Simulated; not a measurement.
Geometry optimisation, DFT LDA, scalar-relativistic, plane waves, PAW.

The input (input.yaml):

```yaml
crystal:
  lattice:
    - [7.494059, 0.0, 0.0]
    - [0.0, 5.2991, 0.0]
    - [0.0, 0.0, 16.620544]
  atoms:
    - { symbol: Ca, position: [0.0, 0.0, 0.0601665] }
    - { symbol: F, position: [0.25, 0.25, 0.0601665] }
    - { symbol: F, position: [0.0, 0.25, 0.1728893] }
    - { symbol: Ca, position: [0.75, 0.5, 0.1728893] }
    - { symbol: F, position: [0.0, 0.75, 0.1728893] }
    - { symbol: F, position: [0.25, 0.75, 0.0601665] }
    - { symbol: Ca, position: [0.25, 0.5, 0.1728893] }
    - { symbol: F, position: [0.5, 0.75, 0.1728893] }
    - { symbol: F, position: [0.75, 0.75, 0.0601665] }
    - { symbol: Ca, position: [0.5, 0.0, 0.0601665] }
    - { symbol: F, position: [0.75, 0.25, 0.0601665] }
    - { symbol: F, position: [0.5, 0.25, 0.1728893] }
    - { symbol: Ca, position: [0.5, 0.0, 0.2856122] }
    - { symbol: F, position: [0.75, 0.25, 0.2856122] }
    - { symbol: F, position: [0.5, 0.25, 0.398335] }
    - { symbol: Ca, position: [0.25, 0.5, 0.398335] }
    - { symbol: F, position: [0.5, 0.75, 0.398335] }
    - { symbol: F, position: [0.75, 0.75, 0.2856122] }
    - { symbol: Ca, position: [0.75, 0.5, 0.398335] }
    - { symbol: F, position: [0.0, 0.75, 0.398335] }
    - { symbol: F, position: [0.25, 0.75, 0.2856122] }
    - { symbol: Ca, position: [0.0, 0.0, 0.2856122] }
    - { symbol: F, position: [0.25, 0.25, 0.2856122] }
    - { symbol: F, position: [0.0, 0.25, 0.398335] }
    - { symbol: O, position: [0.0826425, 0.5080146, 0.527693] }
    - { symbol: H, position: [-0.0278216, 0.4247231, 0.5397263] }
    - { symbol: H, position: [0.1731159, 0.3856578, 0.5397263] }
basis:
  ecutwfc: 420.0
kpoints:
  mp_grid: { grid: [2, 3, 1] }
hamiltonian:
  xc: lda
  pseudopotentials: { kind: paw, paw: { folder: soft_1 } }
scf:
  occupations: { method: fermi_dirac, width: 0.05 }
  lower_state_search: "off"
relax:
  f_tol: 0.03
  max_steps: 60
  adjacent_minimum: "off"
  constraints: [{ sites: [0, 1, 5, 8, 9, 10] }]
```

Command:

```bash
$ dft run input.yaml --threads 4 --pin off --max-ram 10240MiB --backend cpu --events-out ev --progress --plain --runs-dir out
```

Task: Where does it end, and by what steps?

Result: It converged. Limits of this set-up: thin slab, slab without dipole correction, no dispersion correction for a molecule that may bind weakly, PAW files made for another functional, a typed lattice constant that wasn't relaxed here. After 27 steps the energy has fallen by 1.519 eV; H26 moved furthest, 3.02 Å.

```
step  energy less start (eV)  largest force component (eV/Å)  accepted
   0                  0.0000                           1.578       yes
   1                 -0.5773                           0.791       yes
   2                 -0.7750                           1.651       yes
   3                 -0.9232                           0.992       yes
   4                 -1.0245                           0.428       yes
   5                 -1.0986                           0.233       yes
   6                 -1.1633                           0.255       yes
   7                 -1.2127                           0.309       yes
   8                 -1.2493                           0.216       yes
   9                 -1.2659                           0.189       yes
  10                 -1.2865                           0.142       yes
  11                 -1.2996                           0.108       yes
  12                 -1.3110                           0.193       yes
  13                 -1.3213                           0.253       yes
  14                 -1.3311                           0.372       yes
  15                 -1.3421                           0.508       yes
  16                 -1.3559                           0.529       yes
  17                 -1.3710                           0.646       yes
  18                 -1.4025                           0.178       yes
  19                 -1.4214                           0.177       yes
  20                 -1.4397                           0.156       yes
  21                 -1.4592                           0.114       yes
  22                 -1.4851                           0.207       yes
  23                 -1.5084                           0.210       yes
  24                 -1.5119                           0.204       yes
  25                 -1.5189                           0.038       yes
  26                 -1.5189                           0.038       yes
  27                 -1.5192                           0.013       yes
```

```xyz
27
Lattice="7.4941 0.0000 0.0000 0.0000 5.2991 0.0000 0.0000 0.0000 16.6205" Properties=species:S:1:pos:R:3
Ca 0.000 0.000 1.000
F 1.874 1.325 1.000
F 0.013 1.303 2.838
Ca 5.621 2.645 2.781
F -0.001 3.994 2.854
F 1.874 3.974 1.000
Ca 1.874 2.651 2.805
F 3.748 3.994 2.854
F 5.621 3.974 1.000
Ca 3.747 0.000 1.000
F 5.621 1.325 1.000
F 3.735 1.303 2.838
Ca 3.742 0.002 4.782
F 5.621 1.347 4.650
F 3.875 1.428 6.538
Ca 1.874 2.497 6.577
F 3.686 3.995 6.756
F 5.621 4.010 4.725
Ca 5.621 2.713 6.456
F 0.063 3.995 6.755
F 1.874 3.922 4.767
Ca 0.007 0.002 4.781
F 1.874 1.287 4.721
F -0.126 1.428 6.538
O 1.875 0.431 7.839
H 1.076 -0.082 7.551
H 2.674 -0.082 7.552
```

Whether the end is a true minimum wasn't checked by a vibrational analysis.

The run took 3.9 min on 4 threads of Arm Neoverse V1 (shared host), peak memory 1.4 GiB.
